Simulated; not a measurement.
# C2H10BP: a spread of methods and bases, part 2 of 2

Gaussian basis; the settings change from run to run.

**6. r2SCANh/ANO-RCC-VTZP**

Options: coordinates scaled by 1.25, D3(BJ) dispersion.

The input, in.yaml:

```yaml
crystal:
  periodic: [false, false, false]
  atoms:
    - {symbol: C, position_ang: [-1.075567, 1.176834, -1.270354]}
    - {symbol: B, position_ang: [-0.491180, 0.211277, 0.402634]}
    - {symbol: C, position_ang: [1.049455, 1.033393, 1.414010]}
    - {symbol: P, position_ang: [0.225500, -2.035866, -0.286309]}
    - {symbol: H, position_ang: [-2.071165, 0.550859, -1.970703]}
    - {symbol: H, position_ang: [-1.570538, 2.401034, -0.907533]}
    - {symbol: H, position_ang: [-0.046533, 1.420249, -2.142094]}
    - {symbol: H, position_ang: [-1.653620, -0.216571, 1.299935]}
    - {symbol: H, position_ang: [2.146693, 1.272216, 0.628448]}
    - {symbol: H, position_ang: [1.467453, 0.311976, 2.499532]}
    - {symbol: H, position_ang: [0.646188, 2.251410, 1.892680]}
    - {symbol: H, position_ang: [0.719208, -3.150006, 0.985011]}
    - {symbol: H, position_ang: [1.594856, -2.226901, -1.384599]}
    - {symbol: H, position_ang: [-0.956875, -3.036155, -1.124533]}
basis:
  gaussian: {orbitals: ANO-RCC-VTZP}
hamiltonian: {xc: {name: r2SCANh}, dispersion: d3bj}
```

The run is started by

```bash
> dft run in.yaml --threads 4 --pin off --events-out ev --progress --plain --max-ram 10444MiB
```

Standard output (excerpt; [...] marks lines left out):

```text
Warning: the engine holds no damping parameters fitted to this dispersion correction and functional, so the run takes those fitted to r2scanh beside the three-body term, which d3bj leaves out (hamiltonian.dispersion, under Limitations)
Functional definition: r2SCANh
  name "r2SCANh"
  cite "Bursch, Neugebauer, Ehlert & Grimme, J. Chem. Phys. 156, 134105 (2022) doi:10.1063/5.0086040"
  cite "Furness, Kaplan, Ning, Perdew & Sun, J. Phys. Chem. Lett. 11, 8208 (2020) doi:10.1021/acs.jpclett.0c02405"
  cite "Furness, Kaplan, Ning, Perdew & Sun, J. Phys. Chem. Lett. 11, 9248 (2020) doi:10.1021/acs.jpclett.0c03077"
  parent r2scan
[...]
1629 factors; their error is unknown
[...]
mean field -12213.62656961 eV, -448.8424977399 hartree, gradient 4.6e-5 eV, S^2 0.000000; 0 other end points of the search recorded, 0 dependent functions left out
reference -12213.62660038 eV, -448.8424988706 hartree; 21, 21 occupied and 243, 243 virtual orbitals, 1629 factors
Total energy: -12213.72477377 eV, -448.8461066761 hartree
Relativity: scalar
```

Wall time 8 s (4 threads of Arm Neoverse V2, shared host); peak memory 0.67 GiB.

**7. B97/pcseg-2**

The input, in.yaml:

```yaml
crystal:
  periodic: [false, false, false]
  atoms:
    - {symbol: C, position_ang: [-0.860453, 0.941467, -1.016283]}
    - {symbol: B, position_ang: [-0.392944, 0.169021, 0.322107]}
    - {symbol: C, position_ang: [0.839564, 0.826715, 1.131208]}
    - {symbol: P, position_ang: [0.180400, -1.628693, -0.229048]}
    - {symbol: H, position_ang: [-1.656932, 0.440688, -1.576562]}
    - {symbol: H, position_ang: [-1.256430, 1.920827, -0.726026]}
    - {symbol: H, position_ang: [-0.037226, 1.136199, -1.713675]}
    - {symbol: H, position_ang: [-1.322896, -0.173257, 1.039948]}
    - {symbol: H, position_ang: [1.717354, 1.017773, 0.502759]}
    - {symbol: H, position_ang: [1.173963, 0.249581, 1.999626]}
    - {symbol: H, position_ang: [0.516950, 1.801128, 1.514144]}
    - {symbol: H, position_ang: [0.575367, -2.520005, 0.788009]}
    - {symbol: H, position_ang: [1.275884, -1.781521, -1.107679]}
    - {symbol: H, position_ang: [-0.765500, -2.428924, -0.899626]}
basis:
  gaussian: {orbitals: pcseg-2}
hamiltonian: {xc: {name: B97}}
output: {forces: true}
```

The command is unchanged.

Standard output (excerpt; [...] marks lines left out):

```text
Functional definition: B97
  name "B97"
  cite "Becke, J. Chem. Phys. 107, 8554 (1997) doi:10.1063/1.475007"
[...]
      + integral(e_c_pw_opposite_spin*poly(b97_u_opposite, cos0, cos1, cos2))
1295 factors; their error is unknown
[...]
mean field -12201.70303161 eV, -448.4043158002 hartree, gradient 2.2e-5 eV, S^2 0.000000; 0 other end points of the search recorded, 0 dependent functions left out
[...]
reference -12201.70306990 eV, -448.4043172074 hartree; 21, 21 occupied and 243, 243 virtual orbitals, 1295 factors
Total energy: -12201.70306990 eV, -448.4043172074 hartree
Atom 0 at    -0.860453     0.941467    -1.016283 Å, force    -0.051358     0.077465    -0.105536 eV/Å
Atom 1 at    -0.392944     0.169021     0.322107 Å, force    -0.173136     0.038057     0.138596 eV/Å
Atom 2 at     0.839564     0.826715     1.131208 Å, force     0.094932     0.067255     0.078940 eV/Å
[...]
Atom 4 at    -1.656932     0.440688    -1.576562 Å, force    -0.023755     0.003054    -0.024596 eV/Å
Atom 5 at    -1.256430     1.920827    -0.726026 Å, force    -0.016317     0.032622    -0.006429 eV/Å
Atom 6 at    -0.037226     1.136199    -1.713675 Å, force     0.008887     0.015664    -0.029542 eV/Å
Atom 7 at    -1.322896    -0.173257     1.039948 Å, force     0.022308     0.029128    -0.015943 eV/Å
Atom 8 at     1.717354     1.017773     0.502759 Å, force     0.031676     0.014084    -0.001002 eV/Å
Atom 9 at     1.173963     0.249581     1.999626 Å, force     0.018677     0.000151     0.028799 eV/Å
Atom 10 at     0.516950     1.801128     1.514144 Å, force     0.004270     0.031209     0.019408 eV/Å
Atom 11 at     0.575367    -2.520005     0.788009 Å, force    -0.005772    -0.001596    -0.015021 eV/Å
Atom 12 at     1.275884    -1.781521    -1.107679 Å, force    -0.008897    -0.007104     0.006998 eV/Å
Atom 13 at    -0.765500    -2.428924    -0.899626 Å, force     0.013554    -0.003106     0.008568 eV/Å
Dipole moment:     0.212354    -0.677265    -0.204761 e Å
```

Run time: 6.5 s. Hardware: 4 threads of Arm Neoverse V2, shared host; peak memory 0.74 GiB.

Largest force 0.320 eV/Å, dipole 3.55 D.

**8. wB97/ANO-RCC-VTZP**

Options: multiplicity 3, atoms shaken by 0.08 Å, relativity set to scalar.

The input, in.yaml:

```yaml
crystal:
  periodic: [false, false, false]
  atoms:
    - {symbol: C, position_ang: [-1.003849, 1.039867, -0.990768]}
    - {symbol: B, position_ang: [-0.508973, 0.253865, 0.349935]}
    - {symbol: C, position_ang: [0.806950, 0.845226, 1.089987]}
    - {symbol: P, position_ang: [0.198064, -1.589899, -0.441046]}
    - {symbol: H, position_ang: [-1.709159, 0.428357, -1.574064]}
    - {symbol: H, position_ang: [-1.192487, 1.900542, -0.605218]}
    - {symbol: H, position_ang: [-0.046948, 1.090622, -1.722650]}
    - {symbol: H, position_ang: [-1.296557, -0.288905, 1.141068]}
    - {symbol: H, position_ang: [1.683520, 1.009025, 0.377119]}
    - {symbol: H, position_ang: [1.091503, 0.281414, 1.977935]}
    - {symbol: H, position_ang: [0.547247, 1.697946, 1.431513]}
    - {symbol: H, position_ang: [0.639824, -2.534676, 0.693067]}
    - {symbol: H, position_ang: [1.327784, -1.863168, -1.045957]}
    - {symbol: H, position_ang: [-0.884254, -2.428811, -0.876109]}
basis:
  gaussian: {orbitals: ANO-RCC-VTZP}
magnetization: {spin_polarized: true, initial_magnetization: 2}
hamiltonian: {xc: {name: wB97}, pseudopotentials: {relativity: scalar}}
```

The command is unchanged.

Standard output (excerpt; [...] marks lines left out):

```text
Functional definition: wB97
  name "wB97"
  cite "Chai & Head-Gordon, J. Chem. Phys. 128, 084106 (2008) doi:10.1063/1.2834918"
  cite "Becke, J. Chem. Phys. 107, 8554 (1997) doi:10.1063/1.475007"
[...]
  # The coefficients of nought are those of the uniform gas.
[...]
      + integral(e_c_pw_opposite_spin*poly(b97_u_opposite, 1, cos1, cos2, cos3, cos4))
1629 factors; their error is unknown
713 factors; integrals over basis functions are off by at most 1.9e-5 eV
[...]
mean field -12218.98635972 eV, -449.0394663934 hartree, gradient 1.3e-5 eV, S^2 2.010404; 6 other end points of the search recorded, 0 dependent functions left out
reference -12218.98635228 eV, -449.0394661200 hartree; 22, 20 occupied and 242, 244 virtual orbitals, 1629 factors
Total energy: -12218.98635228 eV, -449.0394661200 hartree
Relativity: scalar
```

Wall time 60 s (4 threads of Arm Neoverse V2, shared host); peak memory 1.2 GiB.

⟨S²⟩ 2.010.

**9. PBE0-DH/def2-SVPD**

Options: charge -1, multiplicity 2.

The input, in.yaml:

```yaml
crystal:
  periodic: [false, false, false]
  atoms:
    - {symbol: C, position_ang: [-0.860453, 0.941467, -1.016283]}
    - {symbol: B, position_ang: [-0.392944, 0.169021, 0.322107]}
    - {symbol: C, position_ang: [0.839564, 0.826715, 1.131208]}
    - {symbol: P, position_ang: [0.180400, -1.628693, -0.229048]}
    - {symbol: H, position_ang: [-1.656932, 0.440688, -1.576562]}
    - {symbol: H, position_ang: [-1.256430, 1.920827, -0.726026]}
    - {symbol: H, position_ang: [-0.037226, 1.136199, -1.713675]}
    - {symbol: H, position_ang: [-1.322896, -0.173257, 1.039948]}
    - {symbol: H, position_ang: [1.717354, 1.017773, 0.502759]}
    - {symbol: H, position_ang: [1.173963, 0.249581, 1.999626]}
    - {symbol: H, position_ang: [0.516950, 1.801128, 1.514144]}
    - {symbol: H, position_ang: [0.575367, -2.520005, 0.788009]}
    - {symbol: H, position_ang: [1.275884, -1.781521, -1.107679]}
    - {symbol: H, position_ang: [-0.765500, -2.428924, -0.899626]}
basis:
  gaussian: {orbitals: def2-SVPD}
total_charge: -1
magnetization: {spin_polarized: true, initial_magnetization: 1}
hamiltonian: {xc: {name: PBE0-DH}}
```

Same command.

Standard output (excerpt; [...] marks lines left out):

```text
Functional definition: PBE0-DH
  name "PBE0-DH"
  cite "Brémond & Adamo, J. Chem. Phys. 135, 024106 (2011) doi:10.1063/1.3604569"
  cite "Perdew, Burke & Ernzerhof, Phys. Rev. Lett. 77, 3865 (1996) doi:10.1103/PhysRevLett.77.3865"
[...]
1611 factors; integrals over basis functions are off by at most 1.0e-3 eV
[...]
a density is far from that of the atoms, so the factors are made again for it
1625 factors; integrals over basis functions are off by at most 1.0e-3 eV
[...]
mean field -12185.63868613 eV, -447.8139619927 hartree, gradient 3.0e-6 eV, S^2 0.750977; 8 other end points of the search recorded, 0 dependent functions left out
8 core orbitals not correlated: weight in the atoms' cores, before any rotation towards them, 1.000 or more for the frozen orbitals, at most 0.000 for the correlated occupied ones
reference -12185.63871846 eV, -447.8139631808 hartree; 14, 13 occupied and 142, 143 virtual orbitals, 1625 factors
second order -19.91027268 eV of doubles, -0.00000000 eV of singles
Total energy: -12188.12750254 eV, -447.9054243089 hartree
```

Wall time 21 s (4 threads of Arm Neoverse V2, shared host); peak memory 0.55 GiB.

⟨S²⟩ 0.751.

**10. PBE0-DH/cc-pVTZ-DK**

in.yaml: that of step 9 with these lines changed.

```diff
@@ -18,5 +18,3 @@
 basis:
-  gaussian: {orbitals: def2-SVPD}
-total_charge: -1
-magnetization: {spin_polarized: true, initial_magnetization: 1}
+  gaussian: {orbitals: cc-pVTZ-DK}
 hamiltonian: {xc: {name: PBE0-DH}}
```

Same command.

Standard output (excerpt; [...] marks lines left out):

```text
Functional definition: PBE0-DH
  name "PBE0-DH"
  cite "Brémond & Adamo, J. Chem. Phys. 135, 024106 (2011) doi:10.1063/1.3604569"
  cite "Perdew, Burke & Ernzerhof, Phys. Rev. Lett. 77, 3865 (1996) doi:10.1103/PhysRevLett.77.3865"
[...]
1455 factors; integrals over basis functions are off by at most 1.1e-3 eV
[...]
mean field -12216.51063267 eV, -448.9484851024 hartree, gradient 8.6e-6 eV, S^2 0.000000; 0 other end points of the search recorded, 0 dependent functions left out
8 core orbitals not correlated: weight in the atoms' cores, before any rotation towards them, 1.000 or more for the frozen orbitals, at most 0.000 for the correlated occupied ones
reference -12216.51065594 eV, -448.9484859574 hartree; 13, 13 occupied and 243, 243 virtual orbitals, 1455 factors
second order -22.14561990 eV of doubles, -0.00000000 eV of singles
Total energy: -12219.27885843 eV, -449.0502155225 hartree
Relativity: scalar
```

Wall time 4.5 s (4 threads of Arm Neoverse V2, shared host); peak memory 0.68 GiB.

**11. The runs in one table**

```
               level  charge  multiplicity  geometry  functions  energy (eV)   time
     PBE/aug-cc-pVTZ       1             2    shaken        418   -12185.094   28 s
        PBE0/pcseg-2       1             2   relaxed        264   -12186.615   28 s
  B3LYP/ANO-RCC-VTZP       0             1   relaxed        264   -12228.678  5.5 s
        BLYP/cc-pVTZ       0             1    shaken        264   -12190.061  1.7 s
r2SCANh/ANO-RCC-VTZP       0             1    scaled        264   -12213.725    8 s
         B97/pcseg-2       0             1   relaxed        264   -12201.703  6.5 s
   wB97/ANO-RCC-VTZP       0             3    shaken        264   -12218.986   60 s
   PBE0-DH/def2-SVPD      -1             2   relaxed        164   -12188.128   21 s
  PBE0-DH/cc-pVTZ-DK       0             1   relaxed        264   -12219.279  4.5 s
```

**12. Summary of results**

What follows sums up all 2 parts.

| quantity | value |
| --- | --- |
| runs | 9 |
| quickest | BLYP/cc-pVTZ, 1.7 s |
| slowest | wB97/ANO-RCC-VTZP, 60 s |
| spread of total energies, same state and geometry | 27.0 eV |

**Reading.** Run time spans a factor of 35, from BLYP/cc-pVTZ to wB97/ANO-RCC-VTZP. The jobs differ in tasks and options as well as level. The totals spread over 27 eV; they can't be compared across methods or bases. Some of these runs are scalar-relativistic and others not, which shifts the totals of all-electron atoms past neon by several eV an atom and more; core potentials, where a basis has them, take the core out of the total altogether. At the PBE0-D4/def2-TZVP geometry and in the same state, the sound runs without point charges leave forces up to 0.32 eV/Å (B97/pcseg-2).
